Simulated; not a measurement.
# CaSnF6: candidate structures, part 3 of 4

Aim: relax 2 candidate structures of CaSnF6 by the same steps and rank them by energy.

DFT PBE, scalar-relativistic, plane waves, PAW. The steps go on from the part before.

### 5 Relaxation repeated from the new cell (candidate A)

The input, input.yaml:

```yaml
crystal:
  lattice:
    - [2.9814093337, 1.7213174814, 4.933243383]
    - [-2.9814093337, 1.7213174814, 4.933243383]
    - [0.0, -3.4426349628, 4.933243383]
  atoms:
    - { symbol: Ca, position: [0.0, 0.0, 0.0] }
    - { symbol: Sn, position: [0.5, 0.5, 0.5] }
    - { symbol: F, position: [0.2236299042, 0.7335912575, 0.3091493159] }
    - { symbol: F, position: [0.7335912575, 0.3091493159, 0.2236299042] }
    - { symbol: F, position: [0.6908506841, 0.7763700958, 0.2664087425] }
    - { symbol: F, position: [0.2664087425, 0.6908506841, 0.7763700958] }
    - { symbol: F, position: [0.7763700958, 0.2664087425, 0.6908506841] }
    - { symbol: F, position: [0.3091493159, 0.2236299042, 0.7335912575] }
basis:
  ecutwfc: 420
kpoints:
  mp_grid: { grid: [6, 6, 6] }
hamiltonian:
  xc: pbe
scf:
  occupations: { method: gaussian, width: 0.02 }
output:
  forces: true
  stress: true
  eigenvalues: true
relax:
  adjacent_minimum: "off"
  f_tol: 0.01
  max_steps: 80
  cell: { stress_tol: 0.05 }
```

Run with:

```console
dft run input.yaml --threads 1 --pin off --max-ram 2560MiB --backend cpu --events-out ev --progress --plain --runs-dir out
```

The log of the run, cut to the lines that bear on the results:

```text
Warning: RAYON_NUM_THREADS=1 ignored (pool sized by the plan → 1); use --threads N
[...]
Pseudopotentials: kind: paw
Pseudopotential: Ca, paw, valence charge 10, recommended cutoff 420 eV (normal), Ca.paw
Pseudopotential: Sn, paw, valence charge 14, recommended cutoff 420 eV (normal), Sn.paw
Pseudopotential: F, paw, valence charge 7, recommended cutoff 420 eV (normal), F.paw
Functional definition: PBE
[...]
Crystal: 8 atoms, lattice volume = 151.903 Å³
[...]
    - { symbol: F, position: [0.22362990419999995, 0.7335912575, 0.30914931589999994] }
    - { symbol: F, position: [0.7335912575000001, 0.3091493159, 0.22362990420000003] }
    - { symbol: F, position: [0.6908506841000001, 0.7763700958000002, 0.2664087425000001] }
    - { symbol: F, position: [0.2664087425, 0.6908506841, 0.7763700957999999] }
    - { symbol: F, position: [0.7763700958, 0.2664087425, 0.6908506841] }
    - { symbol: F, position: [0.3091493159, 0.2236299042, 0.7335912574999999] }
```

Run time: 25 s. Hardware: 1 thread of Oxide Virtual Turin-like (Zen 5), shared host; peak memory 0.57 GiB.

Step by step:

| step | energy from step 1 (eV/cell) | largest force component (eV/Å) | pressure (GPa) | volume (Å³) |
| --- | --- | --- | --- | --- |
| 1 | 0.0000 | 0.0016 | 0.02 | 151.90 |
| 2 | 0.0000 | 0.0016 | 0.02 | 151.90 |

Step 1 is the start. Step 2 repeats the geometry before it on a plane-wave basis chosen anew for that cell, so its energy need not be comparable with the rows above.

Lengths and angles in the start's conventional setting:

|  | before | after | change |
| --- | --- | --- | --- |
| a (Å) | 5.963 | 5.963 | 0.0 % |
| b (Å) | 5.963 | 5.963 | 0.0 % |
| c (Å) | 14.800 | 14.800 | 0.0 % |
| volume (Å³/atom) | 18.99 | 18.99 | 0.0 % |
| shortest distance (Å) | 1.995 | 1.995 | 0.0 % |
| space group (0.01 Å) | R-3 | R-3 | same |

Forces and stress were held to the start's 6 operations: a distortion of lower symmetry was not tested.

### 6 Candidate B: structure listed in a database for this formula (Fm-3m, No. 225)

The structure is cubic, space group Fm-3m (No. 225). Conventional cell: a = 8.438 Å, b = 8.438 Å, c = 8.438 Å, α = 90.00°, β = 90.00°, γ = 90.00°. Around Ca (site symmetry m-3m) lie 6 F at 2.24 Å. Sn (site symmetry m-3m) has 6 F at 1.97 Å in its first shell of neighbours. F (site symmetry 4mm) has 1 Sn at 1.97 Å and 1 Ca at 2.24 Å in its first shell of neighbours.

```cif
data_structure
_symmetry_space_group_name_H-M 'P 1'
_symmetry_Int_Tables_number 1
_cell_length_a 5.9665
_cell_length_b 5.9665
_cell_length_c 5.9665
_cell_angle_alpha 60.000
_cell_angle_beta 60.000
_cell_angle_gamma 60.000
_cell_volume 150.19
loop_
_atom_site_label
_atom_site_type_symbol
_atom_site_fract_x
_atom_site_fract_y
_atom_site_fract_z
_atom_site_occupancy
Ca1 Ca 0.00000 0.00000 0.00000 1
Sn1 Sn 0.50000 0.50000 0.50000 1
F1 F 0.73394 0.73394 0.26606 1
F2 F 0.73394 0.26606 0.73394 1
F3 F 0.26606 0.26606 0.73394 1
F4 F 0.26606 0.73394 0.73394 1
F5 F 0.73394 0.26606 0.26606 1
F6 F 0.26606 0.73394 0.26606 1
```

### 7 Quick check of gap, pressure and forces (candidate B)

The input, input.yaml:

```yaml
crystal:
  lattice:
    - [0.0, 4.2189248981, 4.2189248981]
    - [4.2189248981, 0.0, 4.2189248981]
    - [4.2189248981, 4.2189248981, 0.0]
  atoms:
    - { symbol: Ca, position: [0.0, 0.0, 0.0] }
    - { symbol: Sn, position: [0.5, 0.5, 0.5] }
    - { symbol: F, position: [0.73394055, 0.73394055, 0.26605945] }
    - { symbol: F, position: [0.73394055, 0.26605945, 0.73394055] }
    - { symbol: F, position: [0.26605945, 0.26605945, 0.73394055] }
    - { symbol: F, position: [0.26605945, 0.73394055, 0.73394055] }
    - { symbol: F, position: [0.73394055, 0.26605945, 0.26605945] }
    - { symbol: F, position: [0.26605945, 0.73394055, 0.26605945] }
basis:
  ecutwfc: 420
kpoints:
  mp_grid: { grid: [4, 4, 4] }
hamiltonian:
  xc: pbe
scf:
  occupations: { method: gaussian, width: 0.1 }
  lower_state_search: "off"
output:
  forces: true
  stress: true
  eigenvalues: true
```

Run with:

```console
dft run input.yaml --threads 1 --pin off --max-ram 2560MiB --backend cpu --events-out ev --progress --plain --runs-dir out
```

The log of the run:

```text
Warning: RAYON_NUM_THREADS=1 ignored (pool sized by the plan → 1); use --threads N
[... 10 set-up lines as earlier in the session ...]
Crystal: 8 atoms, lattice volume = 150.188 Å³
Basis set: ecut = 420 eV, 2891 PW (Γ), exchange–correlation on 80×80×80 points (8 copies of the dense FFT grid, shifted against one another)
Bands: 41, of which v1, the nominal top of the filled ones, is band 33 counted from 1 (32 counted from 0)
Symmetry: 48 space group operations
Space group: Fm-3m (ITA 225), of the structure as read, at distance tolerance 5.3e-5 Å
k-points: 8 of 64
[... 10 set-up lines as earlier in the session ...]
SCF iter   1: F=—  HF=-12699.124389 eV  |F-HF|=—  |Δ(HF+E_count)|=         —  Δρ=1.16e-3  dr2=3.16e-3  ethr=1.77e-3  ⟨swp⟩=9.2  Hψ=1668  notcnv=0  defer=8
preconditioner: auto → Resta (q_TF=auto, 2.379 Å⁻¹)  ε∞=2.7  [insulator: Δε(μ)=5.705 eV  Ē_g=18.690 eV  σ=0.100 eV  W_gap=1.00  n_scr=26 (ndim 8)  ℏωp=24.2 eV  f_vac=0.341  D(μ)=0.00/eV (n_scr^D=0)  ε∞_Penn≈2.7]
SCF iter   2: F=—  HF=-12699.125662 eV  |F-HF|=—  |Δ(HF+E_count)|=   1.27e-3  Δρ=6.78e-4  dr2=5.61e-4  ethr=4.79e-6  ⟨swp⟩=2.6  Hψ=602  notcnv=0  defer=9
SCF iter   3: F=—  HF=-12699.125573 eV  |F-HF|=—  |Δ(HF+E_count)|=   8.94e-5  Δρ=1.62e-4  dr2=3.96e-5  ethr=8.50e-7  ⟨swp⟩=2.6  Hψ=582  notcnv=0  defer=5
automatic band count: iteration 3 solves 40 bands in place of 41: the levels show a gap, and the empty bands left out lie too high to hold charge; the band table lists the bands solved (type scf.n_extra_bands for more)
SCF iter   4: F=—  HF=-12699.125441 eV  |F-HF|=—  |Δ(HF+E_count)|=   1.32e-4  Δρ=5.08e-5  dr2=4.61e-6  ethr=5.99e-8  ⟨swp⟩=2.6  Hψ=569  notcnv=0  defer=5
SCF iter   5: F=—  HF=-12699.125440 eV  |F-HF|=—  |Δ(HF+E_count)|=   8.86e-7  Δρ=3.69e-5  dr2=1.27e-6  ethr=6.99e-9  ⟨swp⟩=2.0  Hψ=545  notcnv=0  defer=5
SCF iter   6: F=-12699.125439 eV  HF=-12699.125439 eV  |F-HF|=9.56e-8  |Δ(HF+E_count)|=   4.01e-7  Δρ=5.46e-6  dr2=6.38e-8  ethr=1.52e-10  ⟨swp⟩=8.8  Hψ=1612  notcnv=0
SCF 1 converged in 6 iterations: F = -12699.125439 eV  dr2 = 6.38e-8
SCF converged after 6 iterations
Free energy (F): -12699.125439 eV
Harris-Foulkes:  -12699.125439 eV  (|F-HF|=9.56e-8)
Internal energy: -12699.125439 eV  (E = F + TS)
E sigma→0 (E₀):  -12699.125439 eV
Fermi energy:    1.822438 eV
--- Per-component energies (eV) ---
  E_band       = -708.116907
  E_kinetic    = 1706.888329
  E_local      = -7218.788320  (includes V_loc(G=0)·N_el)
  E_nonlocal   = 475.836147
  E_hartree    = 3021.853701
  E_xc         = -994.391047
  E_vxc        = -876.440284  (∫ρ·V_xc dr)
  E_paw        = -6213.095097  (= ΣΔE_a)
  E_vpaw       = -839.322354  (= ΣTr[D̂ρ^β])
  E_aug_tail   = 0.012400  (compensation charges beyond the density's cutoff)
  E_ewald      = -3477.441553
  E_smearing   = -0.000000  (= −TS)
  E_closure    = 0.000000  (closes the sum)
  Σ components = -12699.125439   (vs F -12699.125439, Δ=0.00e0)
--- Forces (eV/Å), atoms counted from 1 ---
  atom   1  Ca     0.00000000    -0.00000000    -0.00000000
  atom   2  Sn     0.00000000    -0.00000000     0.00000000
  atom   3  F     -0.00000000    -0.00000000     0.27188726
  atom   4  F     -0.00000000     0.27188726     0.00000000
  atom   5  F      0.00000000     0.00000000    -0.27188726
  atom   6  F      0.27188726     0.00000000    -0.00000000
  atom   7  F     -0.27188726    -0.00000000     0.00000000
  atom   8  F      0.00000000    -0.27188726     0.00000000
  max |Σ_I F_I| component: 1.67e-16 eV/Å
--- Stress (GPa, compression-positive) ---
        2.449480      -0.000000       0.000000
       -0.000000       2.449480      -0.000000
       -0.000000       0.000000       2.449480
  P = ⅓ Tr σ = 2.4495 GPa (24.495 kbar)
--- Band table (eV; the first three rows and the last of 8) ---
  k-point 0: bands = ["-36.7532", "-21.7409", "-21.7409", "-21.3957", "-21.0466", "-21.0466", "-21.0466", "-19.1011", "-19.1011", "-19.1011", "-18.0346", "-18.0346", "-17.5820", "-17.5820", "-17.5820", "-6.4352", "-3.7981", "-3.7981", "-3.7981", "-2.5086", "-2.5086", "-2.5086", "-2.3296", "-2.3296", "-1.6522", "-1.6522", "-1.6522", "-1.5600", "-1.5600", "-1.5600", "-1.0437", "-1.0437", "-1.0437", "4.6856", "8.6201", "8.7221", "8.7221", "8.7221", "10.4915", "10.4915"]
  k-point 1: bands = ["-36.7532", "-21.7879", "-21.7879", "-21.4566", "-20.9687", "-20.9546", "-20.9546", "-19.1011", "-19.1010", "-19.1010", "-18.2924", "-18.2924", "-17.6102", "-17.3600", "-17.3600", "-6.2723", "-3.9700", "-3.9163", "-3.9163", "-2.4362", "-2.3945", "-2.3945", "-2.1729", "-2.1729", "-1.8655", "-1.7231", "-1.7231", "-1.5764", "-1.5764", "-1.5066", "-1.1341", "-1.1341", "-1.1027", "5.1501", "8.4962", "8.6486", "8.7446", "8.7446", "9.9256", "9.9256"]
  k-point 2: bands = ["-36.7531", "-21.8274", "-21.8274", "-21.5024", "-20.9055", "-20.8665", "-20.8665", "-19.1010", "-19.1009", "-19.1009", "-18.4711", "-18.4711", "-17.6388", "-17.2207", "-17.2207", "-6.0788", "-4.1741", "-4.0196", "-4.0196", "-2.2598", "-2.1928", "-2.1928", "-2.1694", "-2.0115", "-2.0115", "-1.9229", "-1.9229", "-1.5621", "-1.5621", "-1.4293", "-1.2322", "-1.2322", "-1.1855", "5.7266", "8.2105", "8.6067", "8.7641", "8.7641", "9.5413", "9.6791"]
  k-point 7: bands = ["-36.7531", "-21.8044", "-21.7528", "-21.3987", "-21.0540", "-21.0540", "-20.8793", "-19.1010", "-19.1010", "-19.1008", "-18.3636", "-18.0488", "-17.5786", "-17.5786", "-17.3212", "-6.2523", "-4.0667", "-3.6910", "-3.6910", "-2.4560", "-2.3447", "-2.3447", "-2.0972", "-1.9364", "-1.8377", "-1.8377", "-1.7959", "-1.6679", "-1.6679", "-1.6617", "-1.5214", "-1.2123", "-1.2123", "5.5076", "8.6446", "8.6446", "8.8427", "9.2537", "9.2537", "9.2896"]
```

Run time: 2.8 s. Hardware: 1 thread of Oxide Virtual Turin-like (Zen 5), shared host; peak memory 0.44 GiB.

The probe gives pressure 2.4 GPa, largest force 0.27 eV/Å, gap on this mesh 5.73 eV. By this gap the next run takes a mesh of 6×6×6 and a smearing of 0.02 eV.

(Continued in part 4 of 4.)
